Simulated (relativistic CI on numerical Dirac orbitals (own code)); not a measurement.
# Bk LV (Bk⁵⁴⁺): levels and lines, part 2 of 2

The task is the spectrum of Bk⁵⁴⁺: levels, purity of their labels, lifetimes and lines; runs with one setting changed show what the result hangs on.

Calculated with an in-house relativistic CI code, version 4; Dirac-Coulomb-Breit CI, KLI orbitals optimised for each configuration. The steps go on from the part before.

### 3 Without QED terms

Input settings:

```ini
atom Bk  Z=97  charge=54  electrons=43
nucleus A=247  rms_radius_fm=5.8153
hamiltonian dirac-coulomb  breit=on  qed=off  c_scale=1
orbitals kli  potential=per-configuration
slater_scale 1
correlation none
mixing on
configurations
  [Kr] 4d7
  [Kr] 4d6 4f
  [Ar] 3d10 4s2 4p5 4d8
  [Ar] 3d10 4s2 4p5 4d7 4f
  [Ar] 3d10 4s 4p6 4d8
  [Ar] 3d10 4s 4p6 4d7 4f
  [Kr] 4d6 5s
  [Kr] 4d5 4f 5s
  [Kr] 4d6 5p
  [Ar] 3d10 4s2 4p5 4d7 5s
  [Kr] 4d6 5f
  [Ar] 3d10 4p6 4d8 4f
  [Kr] 4d5 5s 5p
  [Kr] 4d6 6s
  [Ar] 3d10 4s 4p6 4d7 5s
  [Ar] 3d10 4p6 4d9
  [Ar] 3d10 4p5 4d10
  [Ar] 3d10 4p5 4d9 4f
  [Kr] 4d5 5s2
  [Kr] 4d4 4f 5s2
  [Ar] 3d10 4s2 4p5 4d5 4f 5s2
  [Ar] 3d10 4s 4p6 4d5 4f 5s2
  [Ar] 3d10 4p6 4d8 5s
  [Ar] 3d10 4p5 4d9 5s
  [Ar] 3d10 4p5 4d8 4f 5s
  [Ar] 3d10 4p6 4d7 5s2
  [Ar] 3d10 4p6 4d6 4f 5s2
  [Ar] 3d10 4p5 4d8 5s2
  [Ar] 3d10 4p5 4d7 4f 5s2
end
```

Results of the run:

```text
{
  "status": "converged",
  "levels [i, E_cm, J2, conf, term, w_term, w_jj]": [
    [0, 0, 9, "4s2 4p6 4d7", "4F", 0.5363, 0.9902],
    [1, 62929.783, 3, "4s2 4p6 4d7", "2P", 0.4886, 0.9908],
    [2, 105856.06, 5, "4s2 4p6 4d7", "2D", 0.5171, 0.9849],
    [3, 576947.54, 7, "4s2 4p6 4d7", "4F", 0.8178, 0.9917],
    [4, 608761.78, 9, "4s2 4p6 4d7", "4F", 0.3937, 0.9895],
    [5, 627000.97, 3, "4s2 4p6 4d7", "4P", 0.3733, 0.9929],
    [6, 636757.62, 5, "4s2 4p6 4d7", "4P", 0.5636, 0.9872],
    [7, 643326.98, 1, "4s2 4p6 4d7", "2P", 0.5073, 0.9941],
    [8, 649663, 11, "4s2 4p6 4d7", "2H", 0.9942, 0.9942],
    [9, 686924.83, 7, "4s2 4p6 4d7", "2F", 0.6006, 0.9885],
    [10, 703232.01, 5, "4s2 4p6 4d7", "2F", 0.5651, 0.9875],
    [11, 801376.93, 3, "4s2 4p6 4d7", "2D", 0.8847, 0.9894],
    [12, 1190045.5, 5, "4s2 4p6 4d7", "4F", 0.6762, 0.9906],
    [13, 1209782.4, 3, "4s2 4p6 4d7", "4P", 0.3723, 0.9913],
    [14, 1233829.3, 9, "4s2 4p6 4d7", "2H", 0.5536, 0.9937],
    [15, 1238968.7, 1, "4s2 4p6 4d7", "4P", 0.5078, 0.9945],
    "... 384 more rows left out ..."
  ],
  "n_levels_all": 10512,
  "total_energy [Ha]": -29995.973036,
  "configurations [conf, odd, states, E_av_cm, breit_Ha, qed_Ha, corr_Ha]": [
    ["4s2 4p6 4d7", 0, 120, 803979, 44.55, 32.52, "-"],
    ["4s2 4p6 4d6 4f", 1, 2940, 3.64496e+06, 44.48, 32.51, "-"],
    ["4s2 4p5 4d8", 1, 270, 4.43168e+06, 44.44, 32.49, "-"],
    ["4s2 4p5 4d7 4f", 0, 10080, 7.24464e+06, 44.37, 32.49, "-"],
    ["4s 4p6 4d8", 0, 90, 8.00142e+06, 44.46, 32.36, "-"],
    ["4s 4p6 4d7 4f", 1, 3360, 1.08162e+07, 44.39, 32.36, "-"],
    ["4s2 4p6 4d6 5s", 0, 420, 8.60804e+06, 44.54, 32.58, "-"],
    ["4s2 4p6 4d5 4f 5s", 1, 7056, 1.14423e+07, 44.46, 32.58, "-"],
    ["4s2 4p6 4d6 5p", 1, 1260, 1.01609e+07, 44.54, 32.53, "-"],
    ["4s2 4p5 4d7 5s", 1, 1440, 1.22166e+07, 44.42, 32.56, "-"],
    ["4s2 4p6 4d6 5f", 1, 2940, 1.30595e+07, 44.46, 32.52, "-"],
    ["4p6 4d8 4f", 1, 630, 1.8042e+07, 44.3, 32.21, "-"],
    ["4s2 4p6 4d5 5s 5p", 1, 3024, 1.80302e+07, 44.53, 32.6, "-"],
    ["4s2 4p6 4d6 6s", 0, 420, 1.53654e+07, 44.49, 32.55, "-"],
    "... 15 more rows left out ..."
  ],
  "ionisation_energy [eV]": 3314.29
}
```

It took 14 s on 1 thread of Arm Neoverse V2, shared host.

How the levels moved (eV, from the main run's lowest level):

| level | main run | shift |
| --- | --- | --- |
| 4d7 [4d5/2^3] J=3/2 | 7.80 | +0.00 |
| 4d7 [4d5/2^3] J=5/2 | 13.13 | -0.00 |
| 4d7 4F7/2 | 71.69 | -0.16 |
| 4d7 [4d3/2^3 4d5/2^4] J=9/2 | 75.64 | -0.16 |
| 4d7 [4d3/2^3 4d5/2^4] J=3/2 | 77.90 | -0.16 |
| 4d7 [4d3/2^3 4d5/2^4] J=5/2 | 79.11 | -0.16 |
| 4d7 [4d3/2^3 4d5/2^4] J=1/2 | 79.92 | -0.16 |
| 4d7 2H11/2 | 80.71 | -0.16 |
| 4d7 [4d3/2^3 4d5/2^4] J=7/2 (ii) | 85.33 | -0.16 |
| 4d7 [4d3/2^3 4d5/2^4] J=5/2 (ii) | 87.35 | -0.16 |
| 4d7 2D3/2 | 99.52 | -0.16 |
| 4d7 [4d3/2^2 4d5/2^5] J=5/2 | 147.86 | -0.32 |

### 4 The first configuration alone

Input settings:

```ini
atom Bk  Z=97  charge=54  electrons=43
nucleus A=247  rms_radius_fm=5.8153
hamiltonian dirac-coulomb  breit=on  qed=on  c_scale=1
orbitals kli  potential=per-configuration
slater_scale 1
correlation none
mixing on
configurations
  [Kr] 4d7
end
```

Results of the run:

```text
{
  "status": "converged",
  "levels [i, E_cm, J2, conf, term, w_term, w_jj]": [
    [0, 0, 9, "4d7", "4F", 0.5406, 0.996],
    [1, 61082.705, 3, "4d7", "2P", 0.4908, 0.9965],
    [2, 99912.148, 5, "4d7", "2D", 0.5226, 0.9902],
    [3, 575960.45, 7, "4d7", "4F", 0.8226, 0.997],
    [4, 609048.36, 9, "4d7", "4F", 0.3951, 0.9948],
    [5, 623613.41, 3, "4d7", "4P", 0.3751, 0.9981],
    [6, 634661.86, 5, "4d7", "4P", 0.5652, 0.9926],
    [7, 641320.08, 1, "4d7", "2P", 0.5079, 0.9994],
    [8, 651546.62, 11, "4d7", "2H", 1, 1],
    [9, 686253.95, 7, "4d7", "2F", 0.6041, 0.9939],
    [10, 701414.7, 5, "4d7", "2F", 0.5685, 0.9927],
    [11, 793460.67, 3, "4d7", "2D", 0.8903, 0.994],
    [12, 1187218.9, 5, "4d7", "4F", 0.681, 0.9956],
    [13, 1207512, 3, "4d7", "4P", 0.3727, 0.9962],
    [14, 1233835.5, 9, "4d7", "2H", 0.5581, 0.9986],
    [15, 1236753, 1, "4d7", "4P", 0.5079, 0.9994],
    "... 3 more rows left out ..."
  ],
  "n_levels_all": 19,
  "total_energy [Ha]": -29963.28947,
  "configurations [conf, odd, states, E_av_cm, breit_Ha, qed_Ha, corr_Ha]": [
    ["4d7", 0, 120, 767202, 44.55, 32.52, "-"]
  ]
}
```

Wall time 0.059 s (1 thread of Arm Neoverse V2, shared host).

Shifts of the excitation energies against the main run, counted from its lowest level (eV):

| level | main run | shift |
| --- | --- | --- |
| 4d7 [4d5/2^3] J=3/2 | 7.80 | -0.23 |
| 4d7 [4d5/2^3] J=5/2 | 13.13 | -0.74 |
| 4d7 4F7/2 | 71.69 | -0.28 |
| 4d7 [4d3/2^3 4d5/2^4] J=9/2 | 75.64 | -0.12 |
| 4d7 [4d3/2^3 4d5/2^4] J=3/2 | 77.90 | -0.58 |
| 4d7 [4d3/2^3 4d5/2^4] J=5/2 | 79.11 | -0.42 |
| 4d7 [4d3/2^3 4d5/2^4] J=1/2 | 79.92 | -0.41 |
| 4d7 2H11/2 | 80.71 | +0.07 |
| 4d7 [4d3/2^3 4d5/2^4] J=7/2 (ii) | 85.33 | -0.24 |
| 4d7 [4d3/2^3 4d5/2^4] J=5/2 (ii) | 87.35 | -0.38 |
| 4d7 2D3/2 | 99.52 | -1.14 |
| 4d7 [4d3/2^2 4d5/2^5] J=5/2 | 147.86 | -0.67 |

### 5 What each setting moved

What follows sums up all 2 parts.

| run | time | mean size of shift, levels followed (cm⁻¹) | lowest level | ionisation energy (eV) |
| --- | --- | --- | --- | --- |
| main run | 15 s | 0 | 4d7 [4d5/2^3] J=9/2 | 3314.4 |
| without QED terms | 14 s | 1176 | 4d7 [4d5/2^3] J=9/2 | 3314.3 |
| the first configuration alone | 0.059 s | 3553 | 4d7 [4d5/2^3] J=9/2 | - |

The tabulated theoretical ionisation energy (NIST) is 3315 eV.

### 6 Outcome

```
                                                                          quantity                                                        value
                                                                      lowest level                                          4d7 [4d5/2^3] J=9/2
                                                                  first excitation                              4d7 [4d5/2^3] J=3/2, 62925 cm⁻¹
                                                  lowest level of the other parity                     4d6 4f [4d5/2^2 4f5/2] J=9/2°, 302.61 eV
                                                               levels in the model                                                        10512
fastest E1 line (by rate) to the lowest level among the lowest 400 of 10512 levels  2.896 nm, from 4d6 4f [4d3/2^3 4d5/2^3 4f5/2] J=11/2° (vii)
                                                                 ionisation energy                                                    3314.4 eV
                                   ionisation energy, tabulated theoretical (NIST)                                                      3315 eV
```

In words: 4d7 [4d5/2^3] J=9/2 comes out lowest; its LS label holds 54 % and its jj label 99 %; over the low levels the means are 59 and 99 %, so jj coupling describes them better. The ionisation energy agrees with the tabulated theoretical value within its uncertainty of 5 eV. Of the changes tried, the run «the first configuration alone» moves the low levels most, by 3553 cm⁻¹ on average. Lifetimes count radiative decay inside the model alone.
